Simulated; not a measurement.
# AsPH (doublet): PBE, BLYP, r2SCAN, B97M-V, PBE0, B3LYP, wB97M-V, B2PLYP over vertical spin and charge gaps, def2-QZVPP, part 2 of 3

Gaussian basis; def2-QZVPP, all electrons in the functionals, frozen cores in the correlation of double hybrids and RPA.

## (14) B97M-V, charge 0, doublet

in.yaml

```yaml
crystal:
  periodic: [false, false, false]
  atoms:
    - {symbol: P, position_ang: [0.000000, -0.084094, 1.474771]}
    - {symbol: As, position_ang: [0.000000, 0.016863, -0.632439]}
    - {symbol: H, position_ang: [0.000000, 1.330714, 1.690684]}
basis:
  gaussian: {orbitals: "def2-QZVPP.json"}
magnetization: {spin_polarized: true, initial_magnetization: 1}
hamiltonian: {xc: {name: B97M-V}}
```

Started as:

```sh
> dft run in.yaml --threads 1 --pin off --events-out ev --progress --plain --max-ram 2393MiB
```

Output, cut to the lines that bear on the results:

```text
Functional definition: B97M-V
  name "B97M-V"
  cite "Mardirossian & Head-Gordon, J. Chem. Phys. 142, 074111 (2015) doi:10.1063/1.4907719"
  cite "Becke, J. Chem. Phys. 107, 8554 (1997) doi:10.1063/1.475007"
  cite "Vydrov & Van Voorhis, J. Chem. Phys. 133, 244103 (2010) doi:10.1063/1.3521275"
  # Of w^i u^j: cxij and so on, Table III.
[...]
  gx(w, u) = cx00 + cx01*u + cx02*u^2 + (cx10 + cx11*u)*w
[...]
  gos(w, u) = cos00 + cos01*u + cos03*u^3 + cos10*w + cos32*w^3*u^2
[...]
      + integral(e_c_pw_mod_opposite_spin*gos(b97_w_opposite, b97_u_opposite)) + vv10(b, c)
895 factors; their error is unknown
[...]
mean field -70133.52254762 eV, -2577.3594154160 hartree, gradient 2.6e-5 eV, S^2 0.773498; 5 other end points of the search recorded, 0 dependent functions left out
reference -70133.52259398 eV, -2577.3594171199 hartree; 25, 24 occupied and 164, 165 virtual orbitals, 895 factors
Total energy: -70133.52259398 eV, -2577.3594171199 hartree
```

Wall time 46 s (1 thread of Arm Neoverse V1, shared host); peak memory 0.46 GiB.

From the report: ⟨S²⟩ of the determinant 0.773 (pure doublet: 0.75).

## (15) B97M-V, charge 0, quartet

in.yaml, as its differences from that of step 14:

```diff
@@ -8,3 +8,3 @@
   gaussian: {orbitals: "def2-QZVPP.json"}
-magnetization: {spin_polarized: true, initial_magnetization: 1}
+magnetization: {spin_polarized: true, initial_magnetization: 3}
 hamiltonian: {xc: {name: B97M-V}}
```

The command is unchanged.

Output, cut to the lines that bear on the results:

```text
Functional definition: B97M-V
  name "B97M-V"
  cite "Mardirossian & Head-Gordon, J. Chem. Phys. 142, 074111 (2015) doi:10.1063/1.4907719"
  cite "Becke, J. Chem. Phys. 107, 8554 (1997) doi:10.1063/1.475007"
  cite "Vydrov & Van Voorhis, J. Chem. Phys. 133, 244103 (2010) doi:10.1063/1.3521275"
  # Of w^i u^j: cxij and so on, Table III.
[...]
  gx(w, u) = cx00 + cx01*u + cx02*u^2 + (cx10 + cx11*u)*w
[...]
  gos(w, u) = cos00 + cos01*u + cos03*u^3 + cos10*w + cos32*w^3*u^2
[...]
      + integral(e_c_pw_mod_opposite_spin*gos(b97_w_opposite, b97_u_opposite)) + vv10(b, c)
895 factors; their error is unknown
[...]
mean field -70131.59121171 eV, -2577.2884401303 hartree, gradient 4.7e-5 eV, S^2 3.762327; 4 other end points of the search recorded, 0 dependent functions left out
reference -70131.59126043 eV, -2577.2884419210 hartree; 26, 23 occupied and 163, 166 virtual orbitals, 895 factors
Total energy: -70131.59126043 eV, -2577.2884419210 hartree
```

Wall time 50 s (1 thread of Arm Neoverse V1, shared host); peak memory 0.47 GiB.

From the report: ⟨S²⟩ of the determinant 3.762 (pure quartet: 3.75).

From charge 0, doublet: +1.931 eV.

## (16) B97M-V, charge 1, singlet

in.yaml, as its differences from that of step 15:

```diff
@@ -8,3 +8,4 @@
   gaussian: {orbitals: "def2-QZVPP.json"}
-magnetization: {spin_polarized: true, initial_magnetization: 3}
+total_charge: 1
+magnetization: {spin_polarized: true, initial_magnetization: 0}
 hamiltonian: {xc: {name: B97M-V}}
```

The command is unchanged.

Output, cut to the lines that bear on the results:

```text
Functional definition: B97M-V
  name "B97M-V"
  cite "Mardirossian & Head-Gordon, J. Chem. Phys. 142, 074111 (2015) doi:10.1063/1.4907719"
  cite "Becke, J. Chem. Phys. 107, 8554 (1997) doi:10.1063/1.475007"
  cite "Vydrov & Van Voorhis, J. Chem. Phys. 133, 244103 (2010) doi:10.1063/1.3521275"
  # Of w^i u^j: cxij and so on, Table III.
[...]
  gx(w, u) = cx00 + cx01*u + cx02*u^2 + (cx10 + cx11*u)*w
[...]
  gos(w, u) = cos00 + cos01*u + cos03*u^3 + cos10*w + cos32*w^3*u^2
[...]
      + integral(e_c_pw_mod_opposite_spin*gos(b97_w_opposite, b97_u_opposite)) + vv10(b, c)
895 factors; their error is unknown
[...]
mean field -70124.93401250 eV, -2577.0437925720 hartree, gradient 2.8e-5 eV, S^2 0.000000; 6 other end points of the search recorded, 0 dependent functions left out
reference -70124.93406286 eV, -2577.0437944226 hartree; 24, 24 occupied and 165, 165 virtual orbitals, 895 factors
Total energy: -70124.93406286 eV, -2577.0437944226 hartree
```

Wall time 76 s (1 thread of Arm Neoverse V1, shared host); peak memory 0.51 GiB.

From the report: ⟨S²⟩ of the determinant 0.000 (pure singlet: 0.00).

From charge 0, doublet: +8.589 eV.

## (17) B97M-V, charge 1, triplet

in.yaml, as its differences from that of step 16:

```diff
@@ -9,3 +9,3 @@
 total_charge: 1
-magnetization: {spin_polarized: true, initial_magnetization: 0}
+magnetization: {spin_polarized: true, initial_magnetization: 2}
 hamiltonian: {xc: {name: B97M-V}}
```

Same command.

Output, cut to the lines that bear on the results:

```text
Functional definition: B97M-V
  name "B97M-V"
  cite "Mardirossian & Head-Gordon, J. Chem. Phys. 142, 074111 (2015) doi:10.1063/1.4907719"
  cite "Becke, J. Chem. Phys. 107, 8554 (1997) doi:10.1063/1.475007"
  cite "Vydrov & Van Voorhis, J. Chem. Phys. 133, 244103 (2010) doi:10.1063/1.3521275"
  # Of w^i u^j: cxij and so on, Table III.
[...]
  gx(w, u) = cx00 + cx01*u + cx02*u^2 + (cx10 + cx11*u)*w
[...]
  gos(w, u) = cos00 + cos01*u + cos03*u^3 + cos10*w + cos32*w^3*u^2
[...]
      + integral(e_c_pw_mod_opposite_spin*gos(b97_w_opposite, b97_u_opposite)) + vv10(b, c)
895 factors; their error is unknown
[...]
mean field -70123.83381823 eV, -2577.0033611783 hartree, gradient 2.5e-6 eV, S^2 2.007776; 9 other end points of the search recorded, 0 dependent functions left out
reference -70123.83387196 eV, -2577.0033631529 hartree; 25, 23 occupied and 164, 166 virtual orbitals, 895 factors
Total energy: -70123.83387196 eV, -2577.0033631529 hartree
```

It took 90 s on 1 thread of Arm Neoverse V1, shared host; peak memory 0.54 GiB.

From the report: ⟨S²⟩ of the determinant 2.008 (pure triplet: 2.00).

From charge 0, doublet: +9.689 eV.

## (18) PBE0, charge 0, doublet

in.yaml, as its differences from that of step 17:

```diff
@@ -8,4 +8,4 @@
   gaussian: {orbitals: "def2-QZVPP.json"}
-total_charge: 1
-magnetization: {spin_polarized: true, initial_magnetization: 2}
-hamiltonian: {xc: {name: B97M-V}}
+magnetization: {spin_polarized: true, initial_magnetization: 1}
+hamiltonian: {xc: {name: PBE0}}
+output: {orbitals: {seedname: orbitals}}
```

Same command.

Output, cut to the lines that bear on the results:

```text
Functional definition: PBE0
  name "PBE0"
  cite "Adamo & Barone, J. Chem. Phys. 110, 6158 (1999) doi:10.1063/1.478522"
  cite "Perdew, Burke & Ernzerhof, Phys. Rev. Lett. 77, 3865 (1996) doi:10.1103/PhysRevLett.77.3865"
  parent pbe
[...]
996 factors; their error is unknown
[...]
mean field -70136.31857173 eV, -2577.4621674069 hartree, gradient 3.1e-5 eV, S^2 0.791471; 2 other end points of the search recorded, 0 dependent functions left out
reference -70136.31859546 eV, -2577.4621682791 hartree; 25, 24 occupied and 164, 165 virtual orbitals, 996 factors
Total energy: -70136.31859546 eV, -2577.4621682791 hartree
```

Run time: 12 s. Hardware: 1 thread of Arm Neoverse V1, shared host; peak memory 0.45 GiB.

From the report: ⟨S²⟩ of the determinant 0.791 (pure doublet: 0.75).

## (19) PBE0, charge 0, quartet

in.yaml, as its differences from that of step 18:

```diff
@@ -8,3 +8,3 @@
   gaussian: {orbitals: "def2-QZVPP.json"}
-magnetization: {spin_polarized: true, initial_magnetization: 1}
+magnetization: {spin_polarized: true, initial_magnetization: 3}
 hamiltonian: {xc: {name: PBE0}}
```

Launched as before.

Output, cut to the lines that bear on the results:

```text
Functional definition: PBE0
  name "PBE0"
  cite "Adamo & Barone, J. Chem. Phys. 110, 6158 (1999) doi:10.1063/1.478522"
  cite "Perdew, Burke & Ernzerhof, Phys. Rev. Lett. 77, 3865 (1996) doi:10.1103/PhysRevLett.77.3865"
  parent pbe
[...]
996 factors; their error is unknown
[...]
mean field -70134.51213468 eV, -2577.3957820697 hartree, gradient 2.5e-5 eV, S^2 3.762625; 1 other end points of the search recorded, 0 dependent functions left out
reference -70134.51216011 eV, -2577.3957830042 hartree; 26, 23 occupied and 163, 166 virtual orbitals, 996 factors
Total energy: -70134.51216011 eV, -2577.3957830042 hartree
```

Run time: 12 s. Hardware: 1 thread of Arm Neoverse V1, shared host; peak memory 0.44 GiB.

From the report: ⟨S²⟩ of the determinant 3.763 (pure quartet: 3.75).

From charge 0, doublet: +1.806 eV.

## (20) PBE0, charge 1, singlet

in.yaml, as its differences from that of step 19:

```diff
@@ -8,3 +8,4 @@
   gaussian: {orbitals: "def2-QZVPP.json"}
-magnetization: {spin_polarized: true, initial_magnetization: 3}
+total_charge: 1
+magnetization: {spin_polarized: true, initial_magnetization: 0}
 hamiltonian: {xc: {name: PBE0}}
```

Same command.

Output, cut to the lines that bear on the results:

```text
Functional definition: PBE0
  name "PBE0"
  cite "Adamo & Barone, J. Chem. Phys. 110, 6158 (1999) doi:10.1063/1.478522"
  cite "Perdew, Burke & Ernzerhof, Phys. Rev. Lett. 77, 3865 (1996) doi:10.1103/PhysRevLett.77.3865"
  parent pbe
[...]
996 factors; their error is unknown
[...]
mean field -70127.62132334 eV, -2577.1425494236 hartree, gradient 3.1e-6 eV, S^2 0.000000; 3 other end points of the search recorded, 0 dependent functions left out
reference -70127.62134934 eV, -2577.1425503792 hartree; 24, 24 occupied and 165, 165 virtual orbitals, 996 factors
Total energy: -70127.62134934 eV, -2577.1425503792 hartree
```

It took 26 s on 1 thread of Arm Neoverse V1, shared host; peak memory 0.66 GiB.

From the report: ⟨S²⟩ of the determinant 0.000 (pure singlet: 0.00).

From charge 0, doublet: +8.697 eV.

## (21) PBE0, charge 1, triplet

in.yaml, as its differences from that of step 20:

```diff
@@ -9,3 +9,3 @@
 total_charge: 1
-magnetization: {spin_polarized: true, initial_magnetization: 0}
+magnetization: {spin_polarized: true, initial_magnetization: 2}
 hamiltonian: {xc: {name: PBE0}}
```

The command is unchanged.

Output, cut to the lines that bear on the results:

```text
Functional definition: PBE0
  name "PBE0"
  cite "Adamo & Barone, J. Chem. Phys. 110, 6158 (1999) doi:10.1063/1.478522"
  cite "Perdew, Burke & Ernzerhof, Phys. Rev. Lett. 77, 3865 (1996) doi:10.1103/PhysRevLett.77.3865"
  parent pbe
[...]
996 factors; their error is unknown
[...]
mean field -70126.61451920 eV, -2577.1055500542 hartree, gradient 2.0e-6 eV, S^2 2.006728; 2 other end points of the search recorded, 0 dependent functions left out
reference -70126.61454770 eV, -2577.1055511015 hartree; 25, 23 occupied and 164, 166 virtual orbitals, 996 factors
Total energy: -70126.61454770 eV, -2577.1055511015 hartree
```

It took 21 s on 1 thread of Arm Neoverse V1, shared host; peak memory 0.66 GiB.

From the report: ⟨S²⟩ of the determinant 2.007 (pure triplet: 2.00).

From charge 0, doublet: +9.704 eV.

## (22) B3LYP, charge 0, doublet

in.yaml

```yaml
crystal:
  periodic: [false, false, false]
  atoms:
    - {symbol: P, position_ang: [0.000000, -0.084094, 1.474771]}
    - {symbol: As, position_ang: [0.000000, 0.016863, -0.632439]}
    - {symbol: H, position_ang: [0.000000, 1.330714, 1.690684]}
basis:
  gaussian: {orbitals: "def2-QZVPP.json"}
magnetization: {spin_polarized: true, initial_magnetization: 1}
hamiltonian: {xc: {name: B3LYP}}
```

Same command.

Output, cut to the lines that bear on the results:

```text
Functional definition: B3LYP
  name "B3LYP"
  cite "Stephens, Devlin, Chabalowski & Frisch, J. Phys. Chem. 98, 11623 (1994) doi:10.1021/j100096a001"
  cite "Becke, Phys. Rev. A 38, 3098 (1988) doi:10.1103/PhysRevA.38.3098"
  cite "Lee, Yang & Parr, Phys. Rev. B 37, 785 (1988) doi:10.1103/PhysRevB.37.785"
  cite "Vosko, Wilk & Nusair, Can. J. Phys. 58, 1200 (1980) doi:10.1139/p80-159"
[...]
962 factors; their error is unknown
[...]
mean field -70149.02241048 eV, -2577.9290248701 hartree, gradient 6.0e-5 eV, S^2 0.765846; 2 other end points of the search recorded, 0 dependent functions left out
reference -70149.02260258 eV, -2577.9290319295 hartree; 25, 24 occupied and 164, 165 virtual orbitals, 962 factors
Total energy: -70149.02260258 eV, -2577.9290319295 hartree
```

Run time: 12 s. Hardware: 1 thread of Arm Neoverse V1, shared host; peak memory 0.44 GiB.

From the report: ⟨S²⟩ of the determinant 0.766 (pure doublet: 0.75).

## (23) B3LYP, charge 0, quartet

in.yaml, as its differences from that of step 22:

```diff
@@ -8,3 +8,3 @@
   gaussian: {orbitals: "def2-QZVPP.json"}
-magnetization: {spin_polarized: true, initial_magnetization: 1}
+magnetization: {spin_polarized: true, initial_magnetization: 3}
 hamiltonian: {xc: {name: B3LYP}}
```

The command is unchanged.

Output, cut to the lines that bear on the results:

```text
Functional definition: B3LYP
  name "B3LYP"
  cite "Stephens, Devlin, Chabalowski & Frisch, J. Phys. Chem. 98, 11623 (1994) doi:10.1021/j100096a001"
  cite "Becke, Phys. Rev. A 38, 3098 (1988) doi:10.1103/PhysRevA.38.3098"
  cite "Lee, Yang & Parr, Phys. Rev. B 37, 785 (1988) doi:10.1103/PhysRevB.37.785"
  cite "Vosko, Wilk & Nusair, Can. J. Phys. 58, 1200 (1980) doi:10.1139/p80-159"
[...]
962 factors; their error is unknown
[...]
mean field -70147.04053715 eV, -2577.8561923685 hartree, gradient 3.4e-5 eV, S^2 3.758710; 1 other end points of the search recorded, 0 dependent functions left out
reference -70147.04073164 eV, -2577.8561995157 hartree; 26, 23 occupied and 163, 166 virtual orbitals, 962 factors
Total energy: -70147.04073164 eV, -2577.8561995157 hartree
```

Run time: 11 s. Hardware: 1 thread of Arm Neoverse V1, shared host; peak memory 0.44 GiB.

From the report: ⟨S²⟩ of the determinant 3.759 (pure quartet: 3.75).

From charge 0, doublet: +1.982 eV.

## (24) B3LYP, charge 1, singlet

in.yaml, as its differences from that of step 23:

```diff
@@ -8,3 +8,4 @@
   gaussian: {orbitals: "def2-QZVPP.json"}
-magnetization: {spin_polarized: true, initial_magnetization: 3}
+total_charge: 1
+magnetization: {spin_polarized: true, initial_magnetization: 0}
 hamiltonian: {xc: {name: B3LYP}}
```

Launched as before.

Output, cut to the lines that bear on the results:

```text
Functional definition: B3LYP
  name "B3LYP"
  cite "Stephens, Devlin, Chabalowski & Frisch, J. Phys. Chem. 98, 11623 (1994) doi:10.1021/j100096a001"
  cite "Becke, Phys. Rev. A 38, 3098 (1988) doi:10.1103/PhysRevA.38.3098"
  cite "Lee, Yang & Parr, Phys. Rev. B 37, 785 (1988) doi:10.1103/PhysRevB.37.785"
  cite "Vosko, Wilk & Nusair, Can. J. Phys. 58, 1200 (1980) doi:10.1139/p80-159"
[...]
962 factors; their error is unknown
[...]
mean field -70140.40299747 eV, -2577.6122672843 hartree, gradient 2.0e-5 eV, S^2 0.000000; 3 other end points of the search recorded, 0 dependent functions left out
reference -70140.40319618 eV, -2577.6122745868 hartree; 24, 24 occupied and 165, 165 virtual orbitals, 962 factors
Total energy: -70140.40319618 eV, -2577.6122745868 hartree
```

Run time: 17 s. Hardware: 1 thread of Arm Neoverse V1, shared host; peak memory 0.45 GiB.

From the report: ⟨S²⟩ of the determinant 0.000 (pure singlet: 0.00).

From charge 0, doublet: +8.619 eV.

## (25) B3LYP, charge 1, triplet

in.yaml, as its differences from that of step 24:

```diff
@@ -9,3 +9,3 @@
 total_charge: 1
-magnetization: {spin_polarized: true, initial_magnetization: 0}
+magnetization: {spin_polarized: true, initial_magnetization: 2}
 hamiltonian: {xc: {name: B3LYP}}
```

Same command.

Output, cut to the lines that bear on the results:

```text
Functional definition: B3LYP
  name "B3LYP"
  cite "Stephens, Devlin, Chabalowski & Frisch, J. Phys. Chem. 98, 11623 (1994) doi:10.1021/j100096a001"
  cite "Becke, Phys. Rev. A 38, 3098 (1988) doi:10.1103/PhysRevA.38.3098"
  cite "Lee, Yang & Parr, Phys. Rev. B 37, 785 (1988) doi:10.1103/PhysRevB.37.785"
  cite "Vosko, Wilk & Nusair, Can. J. Phys. 58, 1200 (1980) doi:10.1139/p80-159"
[...]
962 factors; their error is unknown
[...]
mean field -70139.28199680 eV, -2577.5710712694 hartree, gradient 3.2e-6 eV, S^2 2.004633; 2 other end points of the search recorded, 0 dependent functions left out
reference -70139.28220130 eV, -2577.5710787848 hartree; 25, 23 occupied and 164, 166 virtual orbitals, 962 factors
Total energy: -70139.28220130 eV, -2577.5710787848 hartree
```

Run time: 21 s. Hardware: 1 thread of Arm Neoverse V1, shared host; peak memory 0.65 GiB.

From the report: ⟨S²⟩ of the determinant 2.005 (pure triplet: 2.00).

From charge 0, doublet: +9.740 eV.

[end of part 2 of 3]
